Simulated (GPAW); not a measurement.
Zr4C5: relaxation of the atoms with RPBE

Slab: Zr4C5, a slab with vacuum.

```
C Zr
1.0
     3.32370    0.00000    0.00000
    -1.66185    2.87841    0.00000
     0.00000    0.00000   25.85516
C Zr
5 4
Direct
  0.66667 0.33333 0.29008
  0.33333 0.66667 0.39504
  0.00000 0.00000 0.50000
  0.66667 0.33333 0.60496
  0.33333 0.66667 0.70992
  0.00000 0.00000 0.34256
  0.66667 0.33333 0.44752
  0.33333 0.66667 0.55248
  0.00000 0.00000 0.65744
```

The cell isn't the ideal one: the (1 1 1) slab of ZrC, cut from the database cell, not relaxed.

```
Program             : GPAW 26.7.0
Task                : relaxation of the atoms
Functional          : RPBE
Potentials or basis : the program's PAW data sets (release 1.2.1) made for this functional
Cutoff              : 600 eV
Basis               : pw
k mesh              : 7 × 7 × 1
Occupations         : fermi-dirac, width 0.05 eV
Spin                : no spin polarisation
Maxiter             : 150
Dipole layer        : yes
Optimizer           : BFGS
Fmax                : 0.02 eV/Å
Max steps           : 60
```

```yaml
Energy_gained_by_relaxing: 11.9 meV/atom
Ionic_steps: 16
Band_gap_on_the_k_mesh: none (metal or under the smearing width)
Dipole_across_the_slab: 0.00 e·Å
Work_function_of_the_upper_face: 6.72 eV
Work_function_of_the_lower_face: 6.69 eV
```

The path:
| step | energy change (eV) | largest force (eV/Å) |
| --- | --- | --- |
| 1 | 0.0000 | 1.1445 |
| 2 | -0.0338 | 1.1535 |
| 3 | -0.0906 | 1.1984 |
| 4 | -0.0956 | 1.2100 |
| 5 | -0.1049 | 1.2370 |
| 6 | -0.1056 | 1.2379 |
| 7 | -0.1060 | 1.2390 |
| 8 | -0.1062 | 1.2365 |
| 9 | -0.1063 | 1.2343 |
| 10 | -0.1064 | 1.2337 |
| 11 | -0.1064 | 1.2328 |
| 12 | -0.1065 | 1.2311 |
| 13 | -0.1067 | 1.2284 |
| 14 | -0.1069 | 1.2260 |
| 15 | -0.1071 | 1.2264 |
| 16 | -0.1072 | 1.2275 |

Final structure:
```cif
data_structure
_symmetry_space_group_name_H-M 'P 1'
_symmetry_Int_Tables_number 1
_cell_length_a 3.3237
_cell_length_b 3.3237
_cell_length_c 25.8552
_cell_angle_alpha 90.000
_cell_angle_beta 90.000
_cell_angle_gamma 120.000
_cell_volume 247.36
loop_
_atom_site_label
_atom_site_type_symbol
_atom_site_fract_x
_atom_site_fract_y
_atom_site_fract_z
_atom_site_occupancy
C1 C 0.66667 0.33333 0.29008 1
Zr1 Zr 0.00000 0.00000 0.34256 1
C2 C 0.33333 0.66667 0.39504 1
Zr2 Zr 0.66667 0.33333 0.44752 1
C3 C 0.00000 0.00000 0.50027 1
Zr3 Zr 0.33333 0.66667 0.55317 1
C4 C 0.66667 0.33333 0.60570 1
Zr4 Zr 0.00000 0.00000 0.65937 1
C5 C 0.33333 0.66667 0.70460 1
```

Levels at points of the mesh, in eV from the Fermi level:
```csv
k point,band 31,band 32,band 33,band 34,band 35,band 36,band 37,band 38
"(0.00, 0.00, 0.00)",-0.64,0.04,0.04,0.64,1.09,1.09,1.46,1.46
```

It took 22 min on 1 thread of AMD EPYC 7R43 64-Core Processor (Zen 3), on a shared host, peak memory 0.34 GiB.

Caveat: the cutoff is short for stress and forces, so pressures can be off by a GPa or more; the real-space grid changes only in steps as the cell moves.
